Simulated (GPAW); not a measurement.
Runs of GPAW 26.7.0 on Cu3O2. The structure is tetragonal, space group I4/mmm (No. 139). Conventional cell: a = 4.046 Å, b = 4.046 Å, c = 7.347 Å, α = 90.00°, β = 90.00°, γ = 90.00°. Cu (site symmetry 4/mmm) is surrounded by 4 O at 2.02 Å. Cu (site symmetry -4m2) is surrounded by 2 O at 1.84 Å. O (site symmetry mmm) is surrounded by 4 Cu at 1.84 to 2.02 Å. The cell comes from a database or a generator and needn't be the stable form of this composition.

```csv
task,level,potentials or basis,k mesh,smearing,band path,band points,mesh quality,gap on the mesh (eV),pressure (GPa)
single point,PBE,"GPAW PAW data sets (gpaw-data 1.2.1), pw",9 × 9 × 9,fermi-dirac 0.05 eV,-,-,not flagged,none,2.7
band structure,PBEsol,"PAW data sets generated in the run's folder for this functional, pw",6 × 6 × 6,fermi-dirac 0.05 eV,"GXYSGZS1NPY1Z,XP",80,coarse,-,(a)
single point,PBEsol,"PAW data sets generated in the run's folder for this functional, pw",9 × 9 × 9,fermi-dirac 0.05 eV,-,-,not flagged,none,-3.9
band structure,LDA,"the program's PAW data sets (release 1.2.1) made for this functional, pw",6 × 6 × 6,fermi-dirac 0.05 eV,"GXYSGZS1NPY1Z,XP",80,coarse,-,-10.4
single point,PBEsol,"PAW data sets generated in the run's folder for this functional, pw",9 × 9 × 9,gaussian 0.02 eV,-,-,not flagged,none,-3.9
single point,TB-mBJ,"GPAW PAW data sets for LDA (gpaw-data 1.2.1), pw",6 × 6 × 6,fermi-dirac 0.05 eV,-,-,coarse,none,-
single point,PBEsol,"PAW data sets generated in the run's folder for this functional, pw",9 × 9 × 9,gaussian 0.05 eV,-,-,not flagged,none,-3.9
```

Alike in all rows: no spin polarisation; cell as given; cutoff (eV) 800.

Problem. Fill in the values left out.

Solution. (a) -3.8.

Caveats: some runs use coarse meshes; an odd number of electrons without spin polarisation forces a metal; a magnetic or distorted state may lie lower; the run has no spin polarisation; semilocal functionals often make such compounds metallic where correlation or magnetic order opens a gap, which also shifts bond lengths; a model potential gives levels but no total energy (some runs); the PAW data sets were made with another functional, which shifts forces and pressure a little (some runs).

A k mesh can miss the band edges.

A gap of «none» marks a metal or a gap under the smearing width.

Not every run made on this cell is shown here.

Wall-clock times with 5 atoms in the input: PBE single point, 2.6 min; PBEsol single point (3 runs), 3.2 to 6.9 min each; TB-mBJ single point, 5.6 min; LDA band structure, 7.1 min; PBEsol band structure, 7.6 min. They ran on one thread of various AMD EPYC, Arm Neoverse and Intel Xeon processors. This isn't a like-for-like benchmark. The hosts were shared with other jobs, which can slow a run.
